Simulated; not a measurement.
# GaH₇O₄Si: one molecule under many settings

Aim: run GaH₇O₄Si under a spread of inputs, and see what each costs and gives.

The runs use an electronic-structure code, Gaussian basis; the settings change from run to run.

### 1 The molecule

The geometry comes from an earlier relaxation with PBE0-D4 in a triple-zeta def2 set; it is a stationary point, not always the lowest conformer.

SMILES `[OH][Ga-]([OH])([OH])[OH+][SiH3]`, 13 atoms, charge 0, spin multiplicity 1.

Atoms are counted from 1 here; the program's logs count them from 0.

Bond lengths: O1–Ga2 1.802 Å, O1–H7 0.959 Å, Ga2–O3 1.810 Å, Ga2–O4 1.788 Å, Ga2–O5 2.087 Å, O3–H8 0.958 Å, O4–H9 0.959 Å, O5–Si6 1.694 Å, O5–H10 0.967 Å, Si6–H11 1.478 Å, Si6–H12 1.473 Å, Si6–H13 1.485 Å. Angles: Ga2–O1–H7 113.0°, O1–Ga2–O3 119.4°, O1–Ga2–O4 116.7°, O1–Ga2–O5 93.6°, O3–Ga2–O4 120.1°, O3–Ga2–O5 88.1°, O4–Ga2–O5 108.0°, Ga2–O3–H8 113.9°, Ga2–O4–H9 112.9°, Ga2–O5–Si6 119.9°, Ga2–O5–H10 99.1°, Si6–O5–H10 117.8°, O5–Si6–H11 110.9°, O5–Si6–H12 105.7°, O5–Si6–H13 106.1°, H11–Si6–H12 113.4°, H11–Si6–H13 109.6°, H12–Si6–H13 110.8°.

### 2 r2SCAN50/def2-mTZVPP

Contents of in.yaml:

```yaml
crystal:
  periodic: [false, false, false]
  atoms:
    - {symbol: O, position_ang: [-1.175681, -0.801730, -1.092421]}
    - {symbol: Ga, position_ang: [-0.487806, -0.967766, 0.565275]}
    - {symbol: O, position_ang: [0.992163, -1.979722, 0.814733]}
    - {symbol: O, position_ang: [-1.596708, -0.650053, 1.931407]}
    - {symbol: O, position_ang: [0.765943, 0.687880, 0.354964]}
    - {symbol: Si, position_ang: [0.577604, 1.728331, -0.968246]}
    - {symbol: H, position_ang: [-2.131883, -0.729236, -1.095767]}
    - {symbol: H, position_ang: [1.103477, -2.672448, 0.161827]}
    - {symbol: H, position_ang: [-1.267544, -0.987778, 2.766245]}
    - {symbol: H, position_ang: [1.619614, 0.247831, 0.465429]}
    - {symbol: H, position_ang: [0.890567, 1.033847, -2.234372]}
    - {symbol: H, position_ang: [-0.810130, 2.217685, -0.895777]}
    - {symbol: H, position_ang: [1.540885, 2.838460, -0.758498]}
basis:
  gaussian: {orbitals: def2-mTZVPP}
hamiltonian: {xc: {name: r2SCAN50}}
```

Launch:

```console
$ dft run in.yaml --threads 4 --pin off --events-out ev --progress --plain --max-ram 11315MiB
```

Standard output:

```text
Functional definition: r2SCAN50
  name "r2SCAN50"
  cite "Bursch, Neugebauer, Ehlert & Grimme, J. Chem. Phys. 156, 134105 (2022) doi:10.1063/5.0086040"
  cite "Furness, Kaplan, Ning, Perdew & Sun, J. Phys. Chem. Lett. 11, 8208 (2020) doi:10.1021/acs.jpclett.0c02405"
  cite "Furness, Kaplan, Ning, Perdew & Sun, J. Phys. Chem. Lett. 11, 9248 (2020) doi:10.1021/acs.jpclett.0c03077"
  parent r2scan
  parameter a = 0.5
  parameter k0 = 0.174
  parameter k1 = 0.065
  parameter a1 = 4.9479
  exchange = (1 - a)*r2scan_x(k0 = k0, k1 = k1, a1 = a1) + a*exact_x
  correlation = r2scan_c
1856 factors; their error is unknown
mean field evaluation 1: about -68545.1542 eV, gradient 8.3e1 eV
mean field evaluation 2: about -68541.5432 eV, gradient 9.5e1 eV
mean field evaluation 4: about -68555.7864 eV, gradient 2.7e0 eV
mean field evaluation 8: about -68555.7937 eV, gradient 1.5e-1 eV
mean field evaluation 16: about -68556.4018 eV, gradient 2.1e-4 eV
mean field -68556.40181918 eV, -2519.4012976565 hartree, gradient 4.3e-5 eV, S^2 0.000000; 0 other end points of the search recorded, 0 dependent functions left out
reference -68556.40182709 eV, -2519.4012979473 hartree; 42, 42 occupied and 152, 152 virtual orbitals, 1856 factors
Total energy: -68556.40182709 eV, -2519.4012979473 hartree
```

Run time: 7 s. Hardware: 4 threads of Arm Neoverse V1, shared host; peak memory 0.6 GiB.

### 3 SPW92/def2-TZVP

in.yaml, as its differences from that of step 2:

```diff
@@ -17,3 +17,3 @@
 basis:
-  gaussian: {orbitals: def2-mTZVPP}
-hamiltonian: {xc: {name: r2SCAN50}}
+  gaussian: {orbitals: def2-TZVP}
+hamiltonian: {xc: {name: SPW92}}
```

Same command.

Standard output:

```text
Functional definition: SPW92
  name "SPW92"
  cite "Dirac, Proc. Camb. Phil. Soc. 26, 376 (1930) doi:10.1017/S0305004100016108"
  cite "Slater, Phys. Rev. 81, 385 (1951) doi:10.1103/PhysRev.81.385"
  cite "Perdew & Wang, Phys. Rev. B 45, 13244 (1992) doi:10.1103/PhysRevB.45.13244"
  exchange = slater_x
  correlation = pw_c
1532 factors; their error is unknown
mean field evaluation 1: about -68367.7146 eV, gradient 1.3e2 eV
mean field evaluation 2: about -68219.2929 eV, gradient 2.8e2 eV
mean field evaluation 4: about -68390.7706 eV, gradient 3.3e1 eV
mean field evaluation 8: about -68392.3431 eV, gradient 5.6e-1 eV
mean field evaluation 16: about -68392.3191 eV, gradient 1.0e-3 eV
mean field -68392.31909293 eV, -2513.3713686863 hartree, gradient 7.3e-5 eV, S^2 0.000000; 0 other end points of the search recorded, 0 dependent functions left out
reference -68392.31914060 eV, -2513.3713704383 hartree; 42, 42 occupied and 209, 209 virtual orbitals, 1532 factors
Total energy: -68392.31914060 eV, -2513.3713704383 hartree
```

Run time: 2.1 s. Hardware: 4 threads of Arm Neoverse V1, shared host; peak memory 0.37 GiB.

### 4 wB97M-V/def2-mTZVPP

This run has a grid of angular degree 23.

in.yaml, as its differences from that of step 3:

```diff
@@ -17,3 +17,3 @@
 basis:
-  gaussian: {orbitals: def2-TZVP}
-hamiltonian: {xc: {name: SPW92}}
+  gaussian: {orbitals: def2-mTZVPP, final_grid: {core_spheres: 8, valence_spheres: 7, degree: 23}}
+hamiltonian: {xc: {name: wB97M-V}}
```

Launched as before.

Standard output (excerpt; [...] marks lines left out):

```text
Functional definition: wB97M-V
  name "wB97M-V"
  cite "Mardirossian & Head-Gordon, J. Chem. Phys. 144, 214110 (2016) doi:10.1063/1.4952647"
  cite "Becke, J. Chem. Phys. 107, 8554 (1997) doi:10.1063/1.475007"
  cite "Vydrov & Van Voorhis, J. Chem. Phys. 133, 244103 (2010) doi:10.1063/1.3521275"
  # Of w^i u^j: cxij and so on, Table III.
[...]
  gx(w, u) = 1 - cx + cx01*u + cx10*w
  gss(w, u) = css00 + css04*u^4 + css10*w + css20*w^2 + css43*w^4*u^3
  gos(w, u) = cos00 + cos10*w + (cos20 + cos21*u)*w^2 + (cos60 + cos61*u)*w^6
[...]
      + integral(e_c_pw_mod_opposite_spin*gos(b97_w_opposite, b97_u_opposite)) + vv10(b, c)
1658 factors; their error is unknown
492 factors; integrals over basis functions are off by at most 7.3e-6 eV
[...]
mean field -68559.35744177 eV, -2519.5099147836 hartree, gradient 2.5e-5 eV, S^2 0.000000; 0 other end points of the search recorded, 0 dependent functions left out
reference -68559.35749387 eV, -2519.5099166980 hartree; 42, 42 occupied and 152, 152 virtual orbitals, 1658 factors
Total energy: -68559.35749387 eV, -2519.5099166980 hartree
```

Run time: 7 s. Hardware: 4 threads of Arm Neoverse V1, shared host; peak memory 0.65 GiB.

### 5 B97/cc-pVTZ

in.yaml, as its differences from that of step 4:

```diff
@@ -17,3 +17,4 @@
 basis:
-  gaussian: {orbitals: def2-mTZVPP, final_grid: {core_spheres: 8, valence_spheres: 7, degree: 23}}
-hamiltonian: {xc: {name: wB97M-V}}
+  gaussian: {orbitals: cc-pVTZ}
+hamiltonian: {xc: {name: B97}}
+output: {forces: true}
```

Launched as before.

Standard output (excerpt; [...] marks lines left out):

```text
Functional definition: B97
  name "B97"
  cite "Becke, J. Chem. Phys. 107, 8554 (1997) doi:10.1063/1.475007"
[...]
      + integral(e_c_pw_opposite_spin*poly(b97_u_opposite, cos0, cos1, cos2))
1764 factors; their error is unknown
[...]
mean field -68559.83167407 eV, -2519.5273424991 hartree, gradient 5.4e-5 eV, S^2 0.000000; 0 other end points of the search recorded, 0 dependent functions left out
[...]
reference -68559.83170904 eV, -2519.5273437844 hartree; 42, 42 occupied and 253, 253 virtual orbitals, 1764 factors
Total energy: -68559.83170904 eV, -2519.5273437844 hartree
Atom 0 at    -1.175681    -0.801730    -1.092421 Å, force    -0.093817    -0.005594    -0.239186 eV/Å
Atom 1 at    -0.487806    -0.967766     0.565275 Å, force    -0.075236    -0.137364     0.039632 eV/Å
Atom 2 at     0.992163    -1.979722     0.814733 Å, force     0.199701    -0.139955     0.063010 eV/Å
Atom 3 at    -1.596708    -0.650053     1.931407 Å, force    -0.176184     0.056538     0.185487 eV/Å
Atom 4 at     0.765943     0.687880     0.354964 Å, force     0.173632    -0.079282     0.268652 eV/Å
Atom 5 at     0.577604     1.728331    -0.968246 Å, force    -0.006695     0.268424    -0.288206 eV/Å
Atom 6 at    -2.131883    -0.729236    -1.095767 Å, force    -0.036710     0.003620    -0.011735 eV/Å
Atom 7 at     1.103477    -2.672448     0.161827 Å, force     0.009069    -0.033124    -0.021053 eV/Å
Atom 8 at    -1.267544    -0.987778     2.766245 Å, force     0.001841    -0.010394     0.041065 eV/Å
Atom 9 at     1.619614     0.247831     0.465429 Å, force     0.003536     0.025665     0.004886 eV/Å
Atom 10 at     0.890567     1.033847    -2.234372 Å, force     0.006297     0.003223    -0.033692 eV/Å
Atom 11 at    -0.810130     2.217685    -0.895777 Å, force    -0.022881     0.018928    -0.004511 eV/Å
Atom 12 at     1.540885     2.838460    -0.758498 Å, force     0.017447     0.029316    -0.004349 eV/Å
Dipole moment:     0.332847     0.196407    -0.193043 e Å
```

It took 17 s on 4 threads of Arm Neoverse V1, shared host; peak memory 1.2 GiB.

Largest force 0.394 eV/Å, dipole 2.08 D.

### 6 B97M-V/aug-cc-pVTZ

Options: charge -1, multiplicity 2, the search for lower states set to full.

in.yaml, as its differences from that of step 5:

```diff
@@ -17,4 +17,6 @@
 basis:
-  gaussian: {orbitals: cc-pVTZ}
-hamiltonian: {xc: {name: B97}}
-output: {forces: true}
+  gaussian: {orbitals: aug-cc-pVTZ}
+total_charge: -1
+magnetization: {spin_polarized: true, initial_magnetization: 1}
+hamiltonian: {xc: {name: B97M-V}}
+scf: {lower_state_search: full}
```

The command is unchanged.

Standard output (excerpt; [...] marks lines left out):

```text
Functional definition: B97M-V
  name "B97M-V"
  cite "Mardirossian & Head-Gordon, J. Chem. Phys. 142, 074111 (2015) doi:10.1063/1.4907719"
  cite "Becke, J. Chem. Phys. 107, 8554 (1997) doi:10.1063/1.475007"
  cite "Vydrov & Van Voorhis, J. Chem. Phys. 133, 244103 (2010) doi:10.1063/1.3521275"
  # Of w^i u^j: cxij and so on, Table III.
[...]
  gx(w, u) = cx00 + cx01*u + cx02*u^2 + (cx10 + cx11*u)*w
  gss(w, u) = css00 + css02*u^2 + css10*w + (css32*w^3 + css42*w^4)*u^2
  gos(w, u) = cos00 + cos01*u + cos03*u^3 + cos10*w + cos32*w^3*u^2
[...]
      + integral(e_c_pw_mod_opposite_spin*gos(b97_w_opposite, b97_u_opposite)) + vv10(b, c)
2095 factors; their error is unknown
[...]
mean field -68552.39946767 eV, -2519.2542139515 hartree, gradient 1.1e-5 eV, S^2 0.752406; 10 other end points of the search recorded, 0 dependent functions left out
reference -68552.39957649 eV, -2519.2542179508 hartree; 43, 42 occupied and 411, 412 virtual orbitals, 2095 factors
Total energy: -68552.39957649 eV, -2519.2542179508 hartree
```

It took 6 min on 4 threads of Arm Neoverse V1, shared host; peak memory 4.2 GiB.

⟨S²⟩ 0.752.

### 7 CAM-B3LYP/def2-SVP

This run has multiplicity 3, atoms shaken by 0.03 Å, a grid of angular degree 23, a point charge of 0.50 e beside it, D4 dispersion.

Contents of in.yaml:

```yaml
crystal:
  periodic: [false, false, false]
  atoms:
    - {symbol: O, position_ang: [-1.149910, -0.789380, -1.103899]}
    - {symbol: Ga, position_ang: [-0.466664, -0.950363, 0.555310]}
    - {symbol: O, position_ang: [0.984443, -1.983563, 0.856865]}
    - {symbol: O, position_ang: [-1.598961, -0.678341, 1.850149]}
    - {symbol: O, position_ang: [0.792674, 0.714288, 0.397926]}
    - {symbol: Si, position_ang: [0.550350, 1.698801, -0.991354]}
    - {symbol: H, position_ang: [-2.090600, -0.729795, -1.117219]}
    - {symbol: H, position_ang: [1.153480, -2.683134, 0.141931]}
    - {symbol: H, position_ang: [-1.317315, -1.024449, 2.739968]}
    - {symbol: H, position_ang: [1.687850, 0.238119, 0.486356]}
    - {symbol: H, position_ang: [0.825195, 1.063206, -2.215747]}
    - {symbol: H, position_ang: [-0.801275, 2.241251, -0.886757]}
    - {symbol: H, position_ang: [1.543641, 2.762970, -0.727141]}
basis:
  gaussian: {orbitals: def2-SVP, final_grid: {core_spheres: 8, valence_spheres: 7, degree: 23}, point_charges: [{charge: 0.50, position_ang: [6.544, -0.496, 0.546]}]}
magnetization: {spin_polarized: true, initial_magnetization: 2}
hamiltonian: {xc: {name: CAM-B3LYP}, dispersion: d4}
```

Same command.

Standard output (excerpt; [...] marks lines left out):

```text
Functional definition: CAM-B3LYP
  name "CAM-B3LYP"
  cite "Yanai, Tew & Handy, Chem. Phys. Lett. 393, 51 (2004) doi:10.1016/j.cplett.2004.06.011"
  cite "Iikura, Tsuneda, Yanai & Hirao, J. Chem. Phys. 115, 3540 (2001) doi:10.1063/1.1383587"
  cite "Becke, Phys. Rev. A 38, 3098 (1988) doi:10.1103/PhysRevA.38.3098"
  cite "Lee, Yang & Parr, Phys. Rev. B 37, 785 (1988) doi:10.1103/PhysRevB.37.785"
  cite "Vosko, Wilk & Nusair, Can. J. Phys. 58, 1200 (1980) doi:10.1139/p80-159"
[...]
  # Exact exchange under (alpha + beta erf(omega r))/r, Becke's under what is left of 1/r.
[...]
1357 factors; integrals over basis functions are off by at most 1.6e-3 eV
428 factors; integrals over basis functions are off by at most 5.9e-6 eV
[...]
mean field -68539.73144149 eV, -2518.7886725761 hartree, gradient 1.3e-5 eV, S^2 2.005629; 6 other end points of the search recorded, 0 dependent functions left out
reference -68539.73157661 eV, -2518.7886775417 hartree; 43, 41 occupied and 98, 100 virtual orbitals, 1357 factors
Total energy: -68540.00436724 eV, -2518.7987024125 hartree
```

It took 13 s on 4 threads of Arm Neoverse V1, shared host; peak memory 0.72 GiB.

⟨S²⟩ 2.006.

### 8 B97M-V/ANO-RCC-VTZP

Options: density fitting with def2-universal-jkfit.

Contents of in.yaml:

```yaml
crystal:
  periodic: [false, false, false]
  atoms:
    - {symbol: O, position_ang: [-1.175681, -0.801730, -1.092421]}
    - {symbol: Ga, position_ang: [-0.487806, -0.967766, 0.565275]}
    - {symbol: O, position_ang: [0.992163, -1.979722, 0.814733]}
    - {symbol: O, position_ang: [-1.596708, -0.650053, 1.931407]}
    - {symbol: O, position_ang: [0.765943, 0.687880, 0.354964]}
    - {symbol: Si, position_ang: [0.577604, 1.728331, -0.968246]}
    - {symbol: H, position_ang: [-2.131883, -0.729236, -1.095767]}
    - {symbol: H, position_ang: [1.103477, -2.672448, 0.161827]}
    - {symbol: H, position_ang: [-1.267544, -0.987778, 2.766245]}
    - {symbol: H, position_ang: [1.619614, 0.247831, 0.465429]}
    - {symbol: H, position_ang: [0.890567, 1.033847, -2.234372]}
    - {symbol: H, position_ang: [-0.810130, 2.217685, -0.895777]}
    - {symbol: H, position_ang: [1.540885, 2.838460, -0.758498]}
basis:
  gaussian: {orbitals: ANO-RCC-VTZP, fitting: {mean_field: def2-universal-jkfit}}
hamiltonian: {xc: {name: B97M-V}}
output: {forces: true}
```

The command is unchanged.

Standard output (excerpt; [...] marks lines left out):

```text
Functional definition: B97M-V
  name "B97M-V"
  cite "Mardirossian & Head-Gordon, J. Chem. Phys. 142, 074111 (2015) doi:10.1063/1.4907719"
  cite "Becke, J. Chem. Phys. 107, 8554 (1997) doi:10.1063/1.475007"
  cite "Vydrov & Van Voorhis, J. Chem. Phys. 133, 244103 (2010) doi:10.1063/1.3521275"
  # Of w^i u^j: cxij and so on, Table III.
[...]
  gx(w, u) = cx00 + cx01*u + cx02*u^2 + (cx10 + cx11*u)*w
  gss(w, u) = css00 + css02*u^2 + css10*w + (css32*w^3 + css42*w^4)*u^2
  gos(w, u) = cos00 + cos01*u + cos03*u^3 + cos10*w + cos32*w^3*u^2
[...]
      + integral(e_c_pw_mod_opposite_spin*gos(b97_w_opposite, b97_u_opposite)) + vv10(b, c)
828 factors; integrals over basis functions are off by at most 5.7e-1 eV
[...]
mean field -69088.94464556 eV, -2538.9718855556 hartree, gradient 3.8e-5 eV, S^2 0.000000; 0 other end points of the search recorded, 0 dependent functions left out
[...]
Atom 3 at    -1.596708    -0.650053     1.931407 Å, force     0.123861    -0.023705    -0.008714 eV/Å
Atom 4 at     0.765943     0.687880     0.354964 Å, force     0.138882    -0.067866    -0.018736 eV/Å
Atom 5 at     0.577604     1.728331    -0.968246 Å, force     0.020905     0.047929    -0.027311 eV/Å
Atom 6 at    -2.131883    -0.729236    -1.095767 Å, force     0.136252    -0.021785     0.028140 eV/Å
Atom 7 at     1.103477    -2.672448     0.161827 Å, force    -0.042974     0.107187     0.086407 eV/Å
Atom 8 at    -1.267544    -0.987778     2.766245 Å, force    -0.021878     0.031915    -0.131946 eV/Å
Atom 9 at     1.619614     0.247831     0.465429 Å, force    -0.142408     0.121884    -0.037790 eV/Å
Atom 10 at     0.890567     1.033847    -2.234372 Å, force    -0.023279     0.053435     0.077937 eV/Å
Atom 11 at    -0.810130     2.217685    -0.895777 Å, force     0.107420    -0.048353     0.000079 eV/Å
Atom 12 at     1.540885     2.838460    -0.758498 Å, force    -0.057647    -0.062346    -0.022182 eV/Å
Dipole moment:     0.331586     0.193192    -0.179435 e Å
```

It took 28 s on 4 threads of Arm Neoverse V1, shared host; peak memory 0.8 GiB.

Largest force 0.239 eV/Å, dipole 2.03 D.

### 9 wB97X-V/def2-SVP

This run has relativity set to none.

in.yaml, as its differences from that of step 8:

```diff
@@ -17,4 +17,3 @@
 basis:
-  gaussian: {orbitals: ANO-RCC-VTZP, fitting: {mean_field: def2-universal-jkfit}}
-hamiltonian: {xc: {name: B97M-V}}
-output: {forces: true}
+  gaussian: {orbitals: def2-SVP}
+hamiltonian: {xc: {name: wB97X-V}, pseudopotentials: {relativity: none}}
```

Launched as before.

Standard output (excerpt; [...] marks lines left out):

```text
Functional definition: wB97X-V
  name "wB97X-V"
  cite "Mardirossian & Head-Gordon, Phys. Chem. Chem. Phys. 16, 9904 (2014) doi:10.1039/C3CP54374A"
  cite "Becke, J. Chem. Phys. 107, 8554 (1997) doi:10.1063/1.475007"
  cite "Vydrov & Van Voorhis, J. Chem. Phys. 133, 244103 (2010) doi:10.1063/1.3521275"
[...]
      + integral(e_c_pw_opposite_spin*poly(b97_u_opposite, cos0, cos1)) + vv10(b, c)
1361 factors; integrals over basis functions are off by at most 1.2e-3 eV
379 factors; integrals over basis functions are off by at most 6.6e-6 eV
[...]
mean field -68537.08914800 eV, -2518.6915700816 hartree, gradient 9.2e-6 eV, S^2 0.000000; 0 other end points of the search recorded, 0 dependent functions left out
reference -68537.08914572 eV, -2518.6915699976 hartree; 42, 42 occupied and 99, 99 virtual orbitals, 1361 factors
Total energy: -68537.08914572 eV, -2518.6915699976 hartree
```

It took 8 s on 4 threads of Arm Neoverse V1, shared host; peak memory 0.56 GiB.

### 10 B97/6-31G*

This run has relativity set to scalar.

in.yaml, as its differences from that of step 9:

```diff
@@ -17,3 +17,4 @@
 basis:
-  gaussian: {orbitals: def2-SVP}
-hamiltonian: {xc: {name: wB97X-V}, pseudopotentials: {relativity: none}}
+  gaussian: {orbitals: "6-31G*"}
+hamiltonian: {xc: {name: B97}, pseudopotentials: {relativity: scalar}}
+output: {forces: true}
```

Launched as before.

Standard output (excerpt; [...] marks lines left out):

```text
Functional definition: B97
  name "B97"
  cite "Becke, J. Chem. Phys. 107, 8554 (1997) doi:10.1063/1.475007"
[...]
      + integral(e_c_pw_opposite_spin*poly(b97_u_opposite, cos0, cos1, cos2))
1199 factors; integrals over basis functions are off by at most 9.8e-4 eV
[...]
mean field -68980.56001248 eV, -2534.9888237558 hartree, gradient 6.3e-5 eV, S^2 0.000000; 0 other end points of the search recorded, 0 dependent functions left out
[...]
reference -68980.56005266 eV, -2534.9888252325 hartree; 42, 42 occupied and 86, 86 virtual orbitals, 1199 factors
Total energy: -68980.56005266 eV, -2534.9888252325 hartree
Relativity: scalar
Atom 0 at    -1.175681    -0.801730    -1.092421 Å, force     0.427893    -0.039005    -0.344210 eV/Å
Atom 1 at    -0.487806    -0.967766     0.565275 Å, force    -0.099833    -0.180090     0.024105 eV/Å
[...]
Atom 3 at    -1.596708    -0.650053     1.931407 Å, force    -0.444755     0.226000    -0.203135 eV/Å
Atom 4 at     0.765943     0.687880     0.354964 Å, force    -0.106166    -0.020395     0.494737 eV/Å
Atom 5 at     0.577604     1.728331    -0.968246 Å, force    -0.119536     0.267009    -0.464845 eV/Å
Atom 6 at    -2.131883    -0.729236    -1.095767 Å, force    -0.449789     0.049769     0.117014 eV/Å
Atom 7 at     1.103477    -2.672448     0.161827 Å, force    -0.085841    -0.298791    -0.352884 eV/Å
Atom 8 at    -1.267544    -0.987778     2.766245 Å, force     0.247851    -0.188610     0.341274 eV/Å
Atom 9 at     1.619614     0.247831     0.465429 Å, force     0.326413    -0.195024     0.027198 eV/Å
Atom 10 at     0.890567     1.033847    -2.234372 Å, force     0.020982     0.039740    -0.058438 eV/Å
Atom 11 at    -0.810130     2.217685    -0.895777 Å, force    -0.006309     0.048880    -0.008227 eV/Å
Atom 12 at     1.540885     2.838460    -0.758498 Å, force     0.024781     0.051814    -0.021878 eV/Å
Dipole moment:     0.345169     0.186567    -0.213975 e Å
```

Run time: 6 s. Hardware: 4 threads of Arm Neoverse V1, shared host; peak memory 0.4 GiB.

Largest force 0.573 eV/Å, dipole 2.15 D.

### 11 All runs side by side

```
               level  charge  multiplicity              geometry  functions  energy (eV)   time
r2SCAN50/def2-mTZVPP       0             1               relaxed        194   -68556.402    7 s
     SPW92/def2-TZVP       0             1               relaxed        251   -68392.319  2.1 s
 wB97M-V/def2-mTZVPP       0             1               relaxed        194   -68559.357    7 s
         B97/cc-pVTZ       0             1               relaxed        295   -68559.832   17 s
  B97M-V/aug-cc-pVTZ      -1             2               relaxed        454   -68552.400  6 min
  CAM-B3LYP/def2-SVP       0             3  shaken, point charge        141   -68540.004   13 s
 B97M-V/ANO-RCC-VTZP       0             1               relaxed        295   -69088.945   28 s
    wB97X-V/def2-SVP       0             1               relaxed        141   -68537.089    8 s
          B97/6-31G*       0             1               relaxed        128   -68980.560    6 s
```

### 12 What came out

```
                                         quantity                      value
                                             runs                          9
                                         quickest     SPW92/def2-TZVP, 2.1 s
                                          slowest  B97M-V/aug-cc-pVTZ, 6 min
spread of total energies, same state and geometry                   696.6 eV
                  dipole, same state and geometry             2.03 to 2.15 D
```

Run time spans a factor of 170, from SPW92/def2-TZVP to B97M-V/aug-cc-pVTZ. The jobs differ in tasks and options as well as level. The totals spread over 697 eV; they can't be compared across methods or bases. Some of these runs are scalar-relativistic and others not, which shifts the totals of all-electron atoms past neon by several eV an atom and more; core potentials, where a basis has them, take the core out of the total altogether. At the PBE0-D4/def2-TZVP geometry and in the same state, the sound runs without point charges leave forces up to 0.57 eV/Å (B97/6-31G*). At that geometry and state the dipole changes by 5 % between the lowest and highest value.
